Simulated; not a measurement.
# Zr3Si2: a closer look at a trial structure, part 2 of 3

The task, for Zr3Si2: see whether it has a gap, which orbitals make up the states near it and how charge is shared, tighten the relaxation and compute its phonons.

DFT PBE, scalar-relativistic, plane waves, PAW.

**3. Tight relaxation for the response runs, on the response runs' mesh and smearing**

Input file input.yaml:

```yaml
crystal:
  lattice:
    - [7.1214626794, 0.0, 0.0]
    - [0.0, 7.1214626794, 0.0]
    - [0.0, 0.0, 3.6948510983]
  atoms:
    - { symbol: Zr, position: [0.6741309717, 0.1741309717, 0.5] }
    - { symbol: Zr, position: [0.3258690283, 0.8258690283, 0.5] }
    - { symbol: Zr, position: [0.8258690283, 0.6741309717, 0.5] }
    - { symbol: Zr, position: [0.1741309717, 0.3258690283, 0.5] }
    - { symbol: Zr, position: [0.5, 0.5, 0.0] }
    - { symbol: Zr, position: [0.0, 0.0, 0.0] }
    - { symbol: Si, position: [0.1224061002, 0.6224061002, 0.0] }
    - { symbol: Si, position: [0.8775938998, 0.3775938998, 0.0] }
    - { symbol: Si, position: [0.3775938998, 0.1224061002, 0.0] }
    - { symbol: Si, position: [0.6224061002, 0.8775938998, 0.0] }
basis:
  ecutwfc: 420
kpoints:
  mp_grid: { grid: [6, 6, 10] }
hamiltonian:
  xc: pbe
scf:
  occupations: { method: fermi_dirac, width: 0.15 }
output:
  forces: true
  stress: true
  eigenvalues: true
  write_density: true
  write_potential: true
  elf: true
  volumetric_format: npy
relax:
  adjacent_minimum: "off"
  f_tol: 0.001
  max_steps: 60
  cell: { stress_tol: 0.01 }
```

The run is started by

```bash
$ dft run input.yaml --threads 1 --pin off --max-ram 2560MiB --backend cpu --events-out ev --progress --plain --runs-dir out
```

Output:

```text
Warning: RAYON_NUM_THREADS=1 ignored (pool sized by the plan → 1); use --threads N
band count auto-derived: 56 (N_el = 88.0; filled up to band 44; 54 by the electrons, moments and atoms)
Engine: dft, x86_64-unknown-linux-gnu
Pseudopotentials: kind: paw
Pseudopotential: Zr, paw, valence charge 12, recommended cutoff 420 eV (normal), Zr.paw
Pseudopotential: Si, paw, valence charge 4, recommended cutoff 420 eV (normal), Si.paw
Functional definition: PBE
  parameter kappa = 0.804
  parameter beta = 0.06672455060314922
  exchange = pbe_x(kappa = kappa, mu = beta*pi^2/3)
  correlation = pbe_c(beta = beta)
Crystal: 10 atoms, lattice volume = 187.385 Å³
Basis set: ecut = 420 eV, 3649 PW (Γ), exchange–correlation on 96×96×50 points (8 copies of the dense FFT grid, shifted against one another)
Bands: 56, of which v1, the nominal top of the filled ones, is band 44 counted from 1 (43 counted from 0)
Symmetry: 16 space group operations
Space group: P4/mbm (ITA 127), of the structure as read, at distance tolerance 5.7e-5 Å
k-points: 60 of 360
Non-local potential: Zr, projectors of the file, l = 0: 3, l = 1: 2, l = 2: 2, l = 3: 2
Non-local potential: Si, projectors of the file, l = 0: 2, l = 1: 2, l = 2: 2
PAW form: soft (Blöchl's): semilocal exchange-correlation on the pseudo side does not see the compensation charge
PAW one-centre angular grid: Zr, 590 points (default); XC on 64 Gauss nodes
PAW one-centre angular grid: Si, 110 points (default); XC on 64 Gauss nodes
Initial density: superposition of atomic densities (neutral atoms: chi_scale 0, normalization atom), corrected by the library's trained network
Initial wavefunctions: pseudopotential atomic-orbital guess
Functional: x = pbe(κ = 0.804, μ = 0.2195149727645171), c = pbe(β = 0.06672455060314922)
SCF iter   1: F=—  HF=-27655.491605 eV  |F-HF|=—  |Δ(HF+E_count)|=         —  Δρ=2.40e-3  dr2=9.96e-3  ethr=1.77e-3  ⟨swp⟩=5.7  Hψ=13660  notcnv=0
preconditioner: auto → Kerker (q_TF=auto, 2.405 Å⁻¹)  [metal: Δε(μ)=0.022 eV  Ē_g=5.234 eV  σ=0.150 eV  W_gap=0.04  n_scr=38 (ndim 8)  ℏωp=17.2 eV  f_vac=0.000  D(μ)=7.10/eV (n_scr^D=66)]
SCF iter   2: F=—  HF=-27655.489698 eV  |F-HF|=—  |Δ(HF+E_count)|=   1.91e-3  Δρ=1.36e-3  dr2=3.32e-3  ethr=1.13e-5  ⟨swp⟩=2.0  Hψ=6463  notcnv=0
SCF iter   3: F=—  HF=-27655.489700 eV  |F-HF|=—  |Δ(HF+E_count)|=   2.05e-6  Δρ=5.29e-4  dr2=5.99e-4  ethr=3.77e-6  ⟨swp⟩=1.7  Hψ=3518  notcnv=0
SCF iter   4: F=—  HF=-27655.489643 eV  |F-HF|=—  |Δ(HF+E_count)|=   5.72e-5  Δρ=6.24e-5  dr2=6.10e-6  ethr=6.81e-7  ⟨swp⟩=2.4  Hψ=4665  notcnv=0
SCF iter   5: F=—  HF=-27655.489692 eV  |F-HF|=—  |Δ(HF+E_count)|=   4.94e-5  Δρ=1.32e-5  dr2=3.56e-7  ethr=6.94e-9  ⟨swp⟩=2.0  Hψ=4815  notcnv=0
SCF iter   6: F=-27655.489692 eV  HF=-27655.489692 eV  |F-HF|=9.66e-9  |Δ(HF+E_count)|=   1.71e-8  Δρ=2.66e-6  dr2=1.90e-8  ethr=1.14e-10  ⟨swp⟩=9.7  Hψ=20779  notcnv=0
SCF 1 converged in 6 iterations: F = -27655.489692 eV  dr2 = 1.90e-8
relax step   1: F+E_penalty+E_count = -27655.48969202 eV  Δ(F+E_penalty+E_count) = +0.000e0 eV  max|allowed force component| = 6.579e-3 eV/Å  Δτ_max = 0.0000 Å  P = +0.206 GPa  Ω = 187.385 Å³  (6 SCF iters, dr2 threshold 1.00e-7 eV, accepted)
Crystal: 10 atoms, lattice volume = 188.320 Å³
Basis set: ecut = 420 eV, 3697 PW (Γ), exchange–correlation on 96×96×50 points (8 copies of the dense FFT grid, shifted against one another)
Initial density: handed on by an earlier stage of this run
Initial wavefunctions: those handed on with the density
iter 1 solved again at ethr=1.46e-6 eV; its pass at ethr=3.10e-3 eV (dr2=1.28e-3 eV) is discarded
SCF iter   1: F=—  HF=-27655.488989 eV  |F-HF|=—  |Δ(HF+E_count)|=         —  Δρ=6.88e-4  dr2=1.28e-3  ethr=1.46e-6  ⟨swp⟩=1.9  Hψ=15870  notcnv=0
preconditioner: auto → Kerker (q_TF=auto, 2.403 Å⁻¹)  [metal: Δε(μ)=0.013 eV  Ē_g=5.217 eV  σ=0.150 eV  W_gap=0.02  n_scr=38 (ndim 8)  ℏωp=17.1 eV  f_vac=0.000  D(μ)=7.16/eV (n_scr^D=66)]
SCF iter   2: F=—  HF=-27655.488755 eV  |F-HF|=—  |Δ(HF+E_count)|=   2.34e-4  Δρ=3.86e-4  dr2=3.67e-4  ethr=1.45e-6  ⟨swp⟩=2.0  Hψ=3524  notcnv=0
SCF iter   3: F=—  HF=-27655.488729 eV  |F-HF|=—  |Δ(HF+E_count)|=   2.56e-5  Δρ=9.82e-5  dr2=3.06e-5  ethr=4.18e-7  ⟨swp⟩=2.0  Hψ=4275  notcnv=0
SCF iter   4: F=—  HF=-27655.488721 eV  |F-HF|=—  |Δ(HF+E_count)|=   8.09e-6  Δρ=2.02e-5  dr2=8.54e-7  ethr=3.48e-8  ⟨swp⟩=2.0  Hψ=4509  notcnv=0
SCF iter   5: F=-27655.488721 eV  HF=-27655.488721 eV  |F-HF|=4.17e-9  |Δ(HF+E_count)|=   1.62e-7  Δρ=3.96e-6  dr2=2.80e-8  ethr=7.10e-10  ⟨swp⟩=10.1  Hψ=21917  notcnv=0
SCF 2 converged in 5 iterations: F = -27655.488721 eV  dr2 = 2.80e-8
relax step   2: F+E_penalty+E_count = -27655.48872106 eV  Δ(F+E_penalty+E_count) = +9.710e-4 eV  max|allowed force component| = 1.294e-2 eV/Å  Δτ_max = 0.0040 Å  P = -0.339 GPa  Ω = 188.320 Å³  energy of the carried Pulay correction = -1.503e-4 eV  (5 SCF iters, dr2 threshold 6.25e-7 eV, rejected (line search))
Crystal: 10 atoms, lattice volume = 187.751 Å³
Basis set: ecut = 420 eV, 3665 PW (Γ), exchange–correlation on 96×96×50 points (8 copies of the dense FFT grid, shifted against one another)
iter 1 solved again at ethr=4.05e-7 eV; its pass at ethr=3.10e-3 eV (dr2=3.57e-4 eV) is discarded
SCF iter   1: F=—  HF=-27655.490637 eV  |F-HF|=—  |Δ(HF+E_count)|=         —  Δρ=3.89e-4  dr2=4.08e-4  ethr=4.05e-7  ⟨swp⟩=2.8  Hψ=15099  notcnv=0
preconditioner: auto → Kerker (q_TF=auto, 2.405 Å⁻¹)  [metal: Δε(μ)=0.005 eV  Ē_g=5.227 eV  σ=0.150 eV  W_gap=0.01  n_scr=38 (ndim 8)  ℏωp=17.1 eV  f_vac=0.000  D(μ)=7.13/eV (n_scr^D=66)]
SCF iter   2: F=—  HF=-27655.490562 eV  |F-HF|=—  |Δ(HF+E_count)|=   7.50e-5  Δρ=2.17e-4  dr2=1.17e-4  ethr=4.05e-7  ⟨swp⟩=2.1  Hψ=3842  notcnv=0
SCF iter   3: F=—  HF=-27655.490533 eV  |F-HF|=—  |Δ(HF+E_count)|=   2.95e-5  Δρ=5.64e-5  dr2=1.05e-5  ethr=1.33e-7  ⟨swp⟩=2.0  Hψ=4294  notcnv=0
SCF iter   4: F=—  HF=-27655.490586 eV  |F-HF|=—  |Δ(HF+E_count)|=   5.31e-5  Δρ=1.16e-5  dr2=3.01e-7  ethr=1.20e-8  ⟨swp⟩=2.0  Hψ=4541  notcnv=0
SCF iter   5: F=—  HF=-27655.490588 eV  |F-HF|=—  |Δ(HF+E_count)|=   2.18e-6  Δρ=2.33e-6  dr2=8.35e-9  ethr=3.43e-10  ⟨swp⟩=2.0  Hψ=4902  notcnv=0
SCF iter   6: F=—  HF=-27655.490588 eV  |F-HF|=—  |Δ(HF+E_count)|=  5.93e-10  Δρ=4.45e-7  dr2=4.66e-10  ethr=9.49e-12  ⟨swp⟩=2.1  Hψ=5941  notcnv=0
SCF iter   7: F=—  HF=-27655.490588 eV  |F-HF|=—  |Δ(HF+E_count)|=  3.27e-11  Δρ=8.03e-8  dr2=1.03e-11  ethr=1.00e-12  ⟨swp⟩=2.1  Hψ=3969  notcnv=0
SCF iter   8: F=-27655.490588 eV  HF=-27655.490588 eV  |F-HF|=3.64e-12  |Δ(HF+E_count)|=    0.00e0  Δρ=1.41e-8  dr2=3.50e-13  ethr=1.00e-12  ⟨swp⟩=4.9  Hψ=12274  notcnv=0
SCF 3 converged in 8 iterations: F = -27655.490588 eV  dr2 = 3.50e-13
relax step   3: F+E_penalty+E_count = -27655.49058819 eV  Δ(F+E_penalty+E_count) = -8.962e-4 eV  max|allowed force component| = 2.710e-3 eV/Å  Δτ_max = 0.0017 Å  P = -0.004 GPa  Ω = 187.751 Å³  energy of the carried Pulay correction = -5.889e-5 eV  (8 SCF iters, accepted)
Crystal: 10 atoms, lattice volume = 187.746 Å³
iter 1 solved again at ethr=4.00e-10 eV; its pass at ethr=3.10e-3 eV (dr2=3.52e-7 eV) is discarded
SCF iter   1: F=—  HF=-27655.490531 eV  |F-HF|=—  |Δ(HF+E_count)|=         —  Δρ=7.85e-6  dr2=3.70e-7  ethr=4.00e-10  ⟨swp⟩=2.0  Hψ=12431  notcnv=0
preconditioner: auto → Kerker (q_TF=auto, 2.405 Å⁻¹)  [metal: Δε(μ)=0.007 eV  Ē_g=5.228 eV  σ=0.150 eV  W_gap=0.01  n_scr=38 (ndim 8)  ℏωp=17.1 eV  f_vac=0.000  D(μ)=7.12/eV (n_scr^D=66)]
SCF iter   2: F=—  HF=-27655.490591 eV  |F-HF|=—  |Δ(HF+E_count)|=   6.00e-5  Δρ=4.47e-6  dr2=9.84e-8  ethr=4.00e-10  ⟨swp⟩=2.0  Hψ=4512  notcnv=0
SCF iter   3: F=—  HF=-27655.490591 eV  |F-HF|=—  |Δ(HF+E_count)|=   2.71e-8  Δρ=1.25e-6  dr2=7.50e-9  ethr=1.12e-10  ⟨swp⟩=2.0  Hψ=4321  notcnv=0
SCF iter   4: F=-27655.490591 eV  HF=-27655.490591 eV  |F-HF|=8.37e-11  |Δ(HF+E_count)|=   1.36e-9  Δρ=4.55e-7  dr2=3.05e-10  ethr=1.00e-12  ⟨swp⟩=4.8  Hψ=16707  notcnv=0
SCF 4 converged in 4 iterations: F = -27655.490591 eV  dr2 = 3.05e-10
relax step   4: F+E_penalty+E_count = -27655.49059057 eV  Δ(F+E_penalty+E_count) = -2.372e-6 eV  max|allowed force component| = 1.408e-3 eV/Å  Δτ_max = 0.0001 Å  P = -0.000 GPa  Ω = 187.746 Å³  energy of the carried Pulay correction = -5.813e-5 eV  (4 SCF iters, dr2 threshold 4.59e-10 eV, accepted)
Crystal: 10 atoms, lattice volume = 187.748 Å³
iter 1 solved again at ethr=8.70e-10 eV; its pass at ethr=3.10e-3 eV (dr2=7.66e-7 eV) is discarded
SCF iter   1: F=—  HF=-27655.490531 eV  |F-HF|=—  |Δ(HF+E_count)|=         —  Δρ=1.06e-5  dr2=7.92e-7  ethr=8.70e-10  ⟨swp⟩=1.9  Hψ=11994  notcnv=0
SCF iter   2: F=—  HF=-27655.490591 eV  |F-HF|=—  |Δ(HF+E_count)|=   6.00e-5  Δρ=5.76e-6  dr2=1.95e-7  ethr=8.70e-10  ⟨swp⟩=2.0  Hψ=4468  notcnv=0
SCF iter   3: F=—  HF=-27655.490591 eV  |F-HF|=—  |Δ(HF+E_count)|=   5.16e-8  Δρ=1.56e-6  dr2=1.46e-8  ethr=2.22e-10  ⟨swp⟩=2.0  Hψ=4347  notcnv=0
SCF iter   4: F=—  HF=-27655.490591 eV  |F-HF|=—  |Δ(HF+E_count)|=   2.88e-9  Δρ=4.49e-7  dr2=2.82e-10  ethr=1.66e-11  ⟨swp⟩=2.0  Hψ=4552  notcnv=0
SCF iter   5: F=-27655.490591 eV  HF=-27655.490591 eV  |F-HF|=2.18e-11  |Δ(HF+E_count)|=  1.82e-11  Δρ=9.95e-8  dr2=3.79e-11  ethr=1.00e-12  ⟨swp⟩=5.8  Hψ=13637  notcnv=0
SCF 5 converged in 5 iterations: F = -27655.490591 eV  dr2 = 3.79e-11
relax step   5: F+E_penalty+E_count = -27655.49059081 eV  Δ(F+E_penalty+E_count) = -2.408e-7 eV  max|allowed force component| = 2.467e-4 eV/Å  Δτ_max = 0.0001 Å  P = -0.002 GPa  Ω = 187.748 Å³  energy of the carried Pulay correction = -5.843e-5 eV  (5 SCF iters, dr2 threshold 1.24e-10 eV, accepted)
Initial wavefunctions: pseudopotential atomic-orbital guess (no wavefunctions were taken with the density)
iter 1 solved again at ethr=2.99e-7 eV; its pass at ethr=3.10e-3 eV (dr2=2.63e-4 eV) is discarded
SCF iter   1: F=—  HF=-27655.490590 eV  |F-HF|=—  |Δ(HF+E_count)|=         —  Δρ=7.10e-6  dr2=1.38e-8  ethr=2.99e-7  ⟨swp⟩=3.0  Hψ=21422  notcnv=0
eigensolver tolerance schedule: the retry pair's looser diagonalisation over-reported the residual by 19058.44 of it (diagonalisation noise at an unbounded share of the residual, at the tolerance the schedule requests for it); recorded, not acted on — ethr = c·dr2/N_el stays at c = 1.0e-1
SCF iter   2: F=—  HF=-27655.490649 eV  |F-HF|=—  |Δ(HF+E_count)|=   5.95e-5  Δρ=3.53e-6  dr2=4.34e-9  ethr=1.57e-11  ⟨swp⟩=3.0  Hψ=8904  notcnv=0
SCF iter   3: F=—  HF=-27655.490649 eV  |F-HF|=—  |Δ(HF+E_count)|=   2.80e-8  Δρ=2.24e-6  dr2=1.44e-9  ethr=4.93e-12  ⟨swp⟩=1.2  Hψ=3412  notcnv=0
SCF iter   4: F=—  HF=-27655.490649 eV  |F-HF|=—  |Δ(HF+E_count)|=   1.92e-8  Δρ=1.01e-7  dr2=1.15e-11  ethr=1.63e-12  ⟨swp⟩=2.0  Hψ=4605  notcnv=0
SCF iter   5: F=-27655.490649 eV  HF=-27655.490649 eV  |F-HF|=3.64e-12  |Δ(HF+E_count)|=  7.28e-12  Δρ=1.41e-8  dr2=5.87e-13  ethr=1.00e-12  ⟨swp⟩=6.4  Hψ=13393  notcnv=0
SCF 6 converged in 5 iterations: F = -27655.490649 eV  dr2 = 5.87e-13
relax step   6: F+E_penalty+E_count = -27655.49064935 eV  Δ(F+E_penalty+E_count) = -5.855e-5 eV  max|allowed force component| = 2.483e-4 eV/Å  Δτ_max = 0.0000 Å  P = -0.001 GPa  Ω = 187.748 Å³  stress off target by 1.96e-3 GPa  SCF on the basis re-selected at this cell (its energy is not comparable with the rows above)  (5 SCF iters)
basis re-selected at this cell: Δ(F+E_penalty+E_count) = -5.855e-5 eV, ΔP = +0.000 GPa vs the last step (what re-selecting the basis moved, of the pressure what is left beyond the Pulay correction that the steps carried, after the strain that the cell walked since its last selection, with what the two solves' SCF thresholds leave and, on support functions, any second-order correction that the steps lacked; it is no measure of the basis error at this ecutwfc). This SCF's stress stands 1.96e-3 GPa from its target on what of the cell is left free (relax.cell.stress_tol is 1.00e-2 GPa) and its largest allowed force component is 2.48e-4 eV/Å (relax.f_tol is 1.00e-3 eV/Å): within both
SCF converged after 5 iterations
Free energy (F): -27655.490649 eV
Harris-Foulkes:  -27655.490649 eV  (|F-HF|=3.64e-12)
Internal energy: -27654.974855 eV  (E = F + TS)
E sigma→0 (E₀):  -27655.232752 eV
Entropy (-TS):   -0.515794 eV (-51.579 meV/atom)
Fermi energy:    13.296022 eV
--- Per-component energies (eV) ---
  E_band       = -488.955109
  E_kinetic    = 2169.511005
  E_local      = -3962.903908  (includes V_loc(G=0)·N_el)
  E_nonlocal   = 580.638390
  E_hartree    = 1279.225249
  E_xc         = -1198.488567
  E_vxc        = -1343.135874  (∫ρ·V_xc dr)
  E_paw        = -19774.851597  (= ΣΔE_a)
  E_vpaw       = -491.515371  (= ΣTr[D̂ρ^β])
  E_aug_tail   = 0.000175  (compensation charges beyond the density's cutoff)
  E_ewald      = -6748.105601
  E_smearing   = -0.515794  (= −TS)
  E_closure    = -0.000000  (closes the sum)
  Σ components = -27655.490649   (vs F -27655.490649, Δ=0.00e0)
--- Forces (eV/Å), atoms counted from 1 ---
  atom   1  Zr    -0.00024830    -0.00024830    -0.00000000
  atom   2  Zr     0.00024830     0.00024830     0.00000000
  atom   3  Zr     0.00024830    -0.00024830    -0.00000000
  atom   4  Zr    -0.00024830     0.00024830     0.00000000
  atom   5  Zr    -0.00000000     0.00000000    -0.00000000
  atom   6  Zr     0.00000000    -0.00000000    -0.00000000
  atom   7  Si    -0.00006552    -0.00006552     0.00000000
  atom   8  Si     0.00006552     0.00006552    -0.00000000
  atom   9  Si     0.00006552    -0.00006552    -0.00000000
  atom  10  Si    -0.00006552     0.00006552     0.00000000
  max |Σ_I F_I| component: 3.47e-17 eV/Å
--- Stress (GPa, compression-positive) ---
       -0.001960       0.000000       0.000000
        0.000000      -0.001960       0.000000
        0.000000       0.000000       0.000017
  P = ⅓ Tr σ = -0.0013 GPa (-0.013 kbar)
--- Band table (eV; the first three rows and the last of 60) ---
  k-point 0: bands = ["-35.1386", "-35.0969", "-35.0961", "-35.0961", "-34.9836", "-34.9568", "-13.4486", "-13.4486", "-13.3656", "-13.2747", "-13.2210", "-13.2017", "-13.2017", "-13.1773", "-13.1469", "-13.1469", "-13.1466", "-13.0590", "-13.0268", "-13.0268", "-12.9522", "-12.8479", "-12.8041", "-12.8041", "3.1978", "4.5847", "6.4169", "6.4169", "8.7475", "9.7697", "10.0654", "10.0654", "10.1655", "10.7125", "11.0878", "11.1288", "12.1033", "12.1033", "12.1867", "12.7260", "12.7260", "12.7581", "13.0210", "13.1589", "14.1446", "14.2977", "14.5085", "14.5085", "14.9613", "15.4589", "15.5742", "15.5742", "15.6991", "15.9029", "15.9029", "16.6423"]
  k-point 1: bands = ["-35.1356", "-35.0961", "-35.0953", "-35.0953", "-34.9829", "-34.9583", "-13.4336", "-13.4336", "-13.3623", "-13.2868", "-13.2419", "-13.2419", "-13.2197", "-13.2170", "-13.1616", "-13.1439", "-13.1439", "-13.0575", "-12.9997", "-12.9997", "-12.9190", "-12.8670", "-12.8184", "-12.8184", "3.3102", "4.5775", "6.4875", "6.4875", "8.8489", "9.7643", "10.1234", "10.1271", "10.1271", "10.7788", "10.9649", "11.0566", "11.8527", "11.8527", "12.2861", "12.3028", "12.7169", "12.7575", "12.7575", "13.7712", "13.9738", "14.5938", "14.5938", "14.6341", "14.9536", "14.9536", "15.0451", "15.6129", "16.0028", "16.0028", "16.1724", "16.4273"]
  k-point 2: bands = ["-35.1276", "-35.0941", "-35.0932", "-35.0932", "-34.9810", "-34.9625", "-13.3935", "-13.3935", "-13.3537", "-13.3174", "-13.3174", "-13.3115", "-13.3024", "-13.2149", "-13.2004", "-13.1354", "-13.1354", "-13.0536", "-12.9560", "-12.9560", "-12.9152", "-12.8600", "-12.8597", "-12.8597", "3.6286", "4.5515", "6.6786", "6.6786", "9.1447", "9.6639", "9.9734", "10.2508", "10.2508", "10.4487", "10.9060", "10.9610", "11.4545", "11.4545", "12.0445", "12.5584", "12.6598", "12.6598", "12.8495", "13.2101", "14.2473", "14.2473", "14.5852", "14.6821", "14.6821", "15.3651", "15.5943", "15.5943", "15.6057", "15.8340", "15.8416", "16.1537"]
  k-point 59: bands = ["-35.0961", "-35.0961", "-35.0878", "-35.0878", "-34.9761", "-34.9761", "-13.5022", "-13.5022", "-13.3675", "-13.3675", "-13.2986", "-13.2986", "-13.2664", "-13.2664", "-13.1144", "-13.1144", "-13.1034", "-13.1034", "-13.0869", "-13.0869", "-12.9014", "-12.9014", "-12.8460", "-12.8460", "4.8249", "4.8249", "6.5828", "6.5828", "8.9721", "8.9721", "10.2471", "10.2471", "10.5724", "10.5724", "10.6352", "10.6352", "11.7010", "11.7010", "12.0422", "12.0422", "12.5381", "12.5381", "12.6358", "12.6358", "12.6597", "12.6597", "15.1561", "15.1561", "16.6054", "16.6054", "16.6461", "16.6461", "16.6679", "16.6679", "16.9511", "16.9511"]
--- Relaxed structure (5 steps of the walk, 4 accepted, 1 SCFs on fresh bases) ---
  F+E_penalty+E_count = -27655.49064935 eV   max|allowed force component| = 2.483e-4 eV/Å   (the final SCF, on the basis selected at the relaxed cell)
  cell:  # Å, volume = 187.7480 Å³
    - [7.1168742015905275, -2.949183720742277e-35, 0.0]
    - [-2.949183720742277e-35, 7.1168742015905275, 0.0]
    - [0.0, 0.0, 3.7067803526418417]
  atoms:
    - { symbol: Zr, position: [0.6739629802191434, 0.17396298021914344, 0.5] }
    - { symbol: Zr, position: [0.32603701978085653, 0.8260370197808564, 0.5] }
    - { symbol: Zr, position: [0.8260370197808564, 0.6739629802191434, 0.5] }
    - { symbol: Zr, position: [0.17396298021914344, 0.32603701978085653, 0.5] }
    - { symbol: Zr, position: [0.49999999999999994, 0.49999999999999994, 0.0] }
    - { symbol: Zr, position: [3.0448862018802316e-21, 3.044886201880225e-21, 0.0] }
    - { symbol: Si, position: [0.12255835154360806, 0.6225583515436081, 0.0] }
    - { symbol: Si, position: [0.8774416484563917, 0.37744164845639194, 0.0] }
    - { symbol: Si, position: [0.37744164845639194, 0.12255835154360806, 0.0] }
    - { symbol: Si, position: [0.6225583515436081, 0.8774416484563917, 0.0] }
```

It took 3.9 min on 1 thread of AMD EPYC 7R43 (Zen 3), shared host; peak memory 0.77 GiB.

Relaxation path:

```csv
step,E - E(step 1) (eV/cell),largest force component (eV/Å),pressure (GPa),volume (Å³)
1,0.0000,0.0066,0.21,187.39
2,0.0010,0.0129,-0.34,188.32
3,-0.0009,0.0027,0.00,187.75
4,-0.0009,0.0014,0.00,187.75
5,-0.0009,0.0002,0.00,187.75
6,-0.0010,0.0002,0.00,187.75
```

Step 1 is the start. Step 6 repeats the geometry before it on a plane-wave basis chosen anew for that cell, so its energy need not be comparable with the rows above. Step 2 was tried and not accepted.

|  | before | after | change |
| --- | --- | --- | --- |
| a (Å) | 7.121 | 7.117 | -0.1 % |
| b (Å) | 7.121 | 7.117 | -0.1 % |
| c (Å) | 3.695 | 3.707 | +0.3 % |
| volume (Å³/atom) | 18.74 | 18.77 | +0.2 % |
| shortest distance (Å) | 2.466 | 2.467 | +0.1 % |
| space group (0.01 Å) | P4/mbm | P4/mbm | same |

Forces and stress were held to the start's 16 operations: a distortion of lower symmetry was not tested.

Density in a lattice plane of the grid's cell (edges 7.12 and 7.12 Å, at 0.000 of the third edge), which holds Zr and Si.

Ten even steps from '0' (0.09 e/Å³) to '9' (4.00 e/Å³):
```
995100000000000000000159
541000000000000000000024
000000000000000000000000
000000000000000000000000
000000000000000000000000
000000000000000000000000
000000000000000000000000
000000000024541000000000
000000000159995100000000
000000000279697200000000
000000000159995100000000
000000000014542000000000
000000000000000000000000
000000000000000000000000
000000000000000000000000
000000000000000000000000
000000000000000000000000
542000000000000000000014
995100000000000000000159
697200000000000000000279
```
Columns run along the first of these edges and rows up along the second, over one cell in 24 and 20 even steps from the bottom left corner. Atoms in the plane (fractional): Zr at (0.50, 0.50), Zr at (0.00, 0.00), Si at (0.12, 0.62), Si at (0.88, 0.38), Si at (0.38, 0.12), Si at (0.62, 0.88).

ELF in the same plane.

Ten even steps from '0' (0.00) to '9' (0.80):
```
689514787778874358951498
985224555457742436972268
221345543357853436985222
345787653468986568986433
899999865567899999865567
986568986433345787653468
853436985222221345543357
742436972268985224555457
874358951498689514787778
988889841695059614898888
887778741598689415985347
775455542258986227963424
875334554312222258963435
986435678754333468986568
876556899999876556899999
333468986568986435678754
222258963435875334554312
986227963424775455542258
689415985347887778741598
059614898888988889841695
```
Columns run along the first of these edges and rows up along the second, over one cell in 24 and 20 even steps from the bottom left corner. Atoms in the plane (fractional): Zr at (0.50, 0.50), Zr at (0.00, 0.00), Si at (0.12, 0.62), Si at (0.88, 0.38), Si at (0.38, 0.12), Si at (0.62, 0.88).

Both are smooth fields of the valence electrons: close to the nuclei they are not physical.

The highest ELF values outside the cores: 0.80 beside Si, off the lines to its neighbours, 1.0 Å from Si; 0.72 on the Si–Si line, 1.2 Å from Si; 0.56 between the atoms, 2.0 Å from Zr.

(Part 2 of 3 ends here.)
